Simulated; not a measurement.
**Ni3Pt (Pm-3m): fixed-spin-moment curve in Python**

Aim: a fixed-spin-moment curve, for Ni3Pt (Pm-3m), run from a script.

All numbers are computed with an electronic-structure code, driven from Python. Level of theory: DFT LDA, plane waves, PAW.

## 1. The structure

The structure is cubic, space group Pm-3m (No. 221). Conventional cell: a = 3.625 Å, b = 3.625 Å, c = 3.625 Å, α = 90.00°, β = 90.00°, γ = 90.00°. Ni (site symmetry 4/mmm) has 8 Ni at 2.56 Å and 4 Pt at 2.56 Å as nearest neighbours. Pt (site symmetry m-3m) has 12 Ni at 2.56 Å as nearest neighbours.

The script holds or builds the structure itself.

## 2. The code

The input, run_fsm.py:

```python
"""Energy of Ni3Pt against a locked total moment."""

import dft


def main() -> None:
    cell = (
        dft.Lattice.of([3.624567, 0.0, 0.0], [0.0, 3.624567, 0.0], [0.0, 0.0, 3.624567])
        .atom("Ni", [0.5, 0.0, 0.5])
        .atom("Ni", [0.0, 0.5, 0.5])
        .atom("Ni", [0.5, 0.5, 0.0])
        .atom("Pt", [0.0, 0.0, 0.0])
    )

    model = (
        cell.calculation()
        .functional(dft.Functional.LDA)
        .kpoints(6, 6, 6)
        .scf(tolerance=1e-10)
        .occupations("fermi_dirac", width=0.1)
    )
    # a hard lock holds the total moment, with one Fermi level a spin
    rows = []
    for total in [0.0, 1.1, 2.2, 3.2, 4.3, 5.4]:
        summary = model.spin("collinear", total=total, lock="hard").run(threads=1).report
        up, down = summary["spin_fermi_energies_ev"]
        rows.append((total, summary["free_energy_ev"], up - down, summary["absolute_magnetization_mub"]))
    reference = rows[0][1]
    rows = [(m, 1000 * (e - reference), split, size) for m, e, split, size in rows]
    print("     total muB    F - F(0) meV  EF up - down eV    absolute muB")
    for row in rows:
        print(f"{str(row[0]):>14s}  {row[1]:14.2f}  {row[2]:15.4f}  {row[3]:14.3f}")
    best = min(rows, key=lambda row: row[1])
    print(f"lowest at {best[0]} muB per cell, {best[1]:.1f} meV against the first point")


if __name__ == "__main__":
    main()
```

## 3. The calls as engine input

The engine receives this input (first run):

```yaml
crystal:
  lattice:
    - [3.624567, 0.0, 0.0]
    - [0.0, 3.624567, 0.0]
    - [0.0, 0.0, 3.624567]
  atoms:
    - { symbol: Ni, position: [0.5, 0.0, 0.5] }
    - { symbol: Ni, position: [0.0, 0.5, 0.5] }
    - { symbol: Ni, position: [0.5, 0.5, 0.0] }
    - { symbol: Pt, position: [0.0, 0.0, 0.0] }
kpoints:
  mp_grid:
    grid: [6, 6, 6]
hamiltonian:
  xc: lda
magnetization:
  spin_polarized: true
  initial_magnetization: 0.0
  spin_locking:
    lock_magnetization: hard
scf:
  convergence:
    dr2_threshold: 1.0e-10
  occupations:
    method: fermi_dirac
    width: 0.1
```

## 4. Running it

Started as:

```bash
$ python run_fsm.py
```

Standard output:

```text
DeckWarning: basis.ecutwfc = 420 eV, auto-derived from the records' recommended cutoffs: set by Ni (normal level)
RunWarning: this spin-polarised run has no starting moment large enough to seed its density, and nothing else in its deck makes the two spin channels differ, so an SCF from that start keeps the magnetisation at zero until it first converges, unless a state found ahead of a linear-response series gives it moments [...]
     total muB    F - F(0) meV  EF up - down eV    absolute muB
           0.0            0.00           0.0000           0.000
           1.1          -15.96          -0.0480           1.204
           2.2          -30.24           0.0273           2.357
           3.2           70.39           0.5177           3.304
           4.3          720.59           1.8352           4.304
           5.4         1970.80           2.8003           5.400
lowest at 2.2 muB per cell, -30.2 meV against the first point
```

(Warnings from the package without file and line, shortened.)

It took 62 s on 1 thread of Arm Neoverse V2, shared host; peak memory 0.48 GiB.

## 5. Inputs of later runs

The engine's inputs for some of the other runs:

Run 3, against run 1:

```diff
@@ -18 +18 @@
-  initial_magnetization: 0.0
+  initial_magnetization: 2.2
```

Run 4, against run 1:

```diff
@@ -18 +18 @@
-  initial_magnetization: 0.0
+  initial_magnetization: 3.2
```

Run 5, against run 1:

```diff
@@ -18 +18 @@
-  initial_magnetization: 0.0
+  initial_magnetization: 4.3
```

## 6. Run by run

From the records of these 6 runs:

| run | total moment held (μB) | energy from run 3 (meV/atom) | moment (μB/cell) | SCF cycles | CPU time (s) |
| --- | --- | --- | --- | --- | --- |
| 1 | 0.0 | 7.56 | 0.00 | 13 | 15 |
| 2 | 1.1 | 3.57 | 1.10 | 15 | 8.8 |
| 3 | 2.2 | 0.00 | 2.20 | 16 | 9.4 |
| 4 | 3.2 | 25.16 | 3.20 | 16 | 9.7 |
| 5 | 4.3 | 187.71 | 4.30 | 15 | 9.2 |
| 6 | 5.4 | 500.26 | 5.40 | 14 | 9 |

Energies are free energies F = E - TS of the smeared occupations. 

## 7. What came out

| quantity | value |
| --- | --- |
| runs compared | 6 |
| range of energy | 500.26 meV/atom |
| lowest point, total moment held (μB) | 2.2 |

**Reading.** The lowest point lies at 2.2 μB a cell, 30.2 meV below the point at 0 μB; at 5.4 μB the energy is 2001 meV above the lowest. Notes:
- The mesh is modest for a metal, so energies can be off by several to tens of meV an atom and pressures by half a GPa or more; differences at equal mesh fare better.
- Spin-orbit coupling, which matters for elements this heavy, is left out.
- This cell is a computed structure, which may not be the phase found in nature.
- Only points where the Fermi levels of the two spins meet (minima, maxima and zero moment) are free solutions; a shallow minimum can lie between the points.
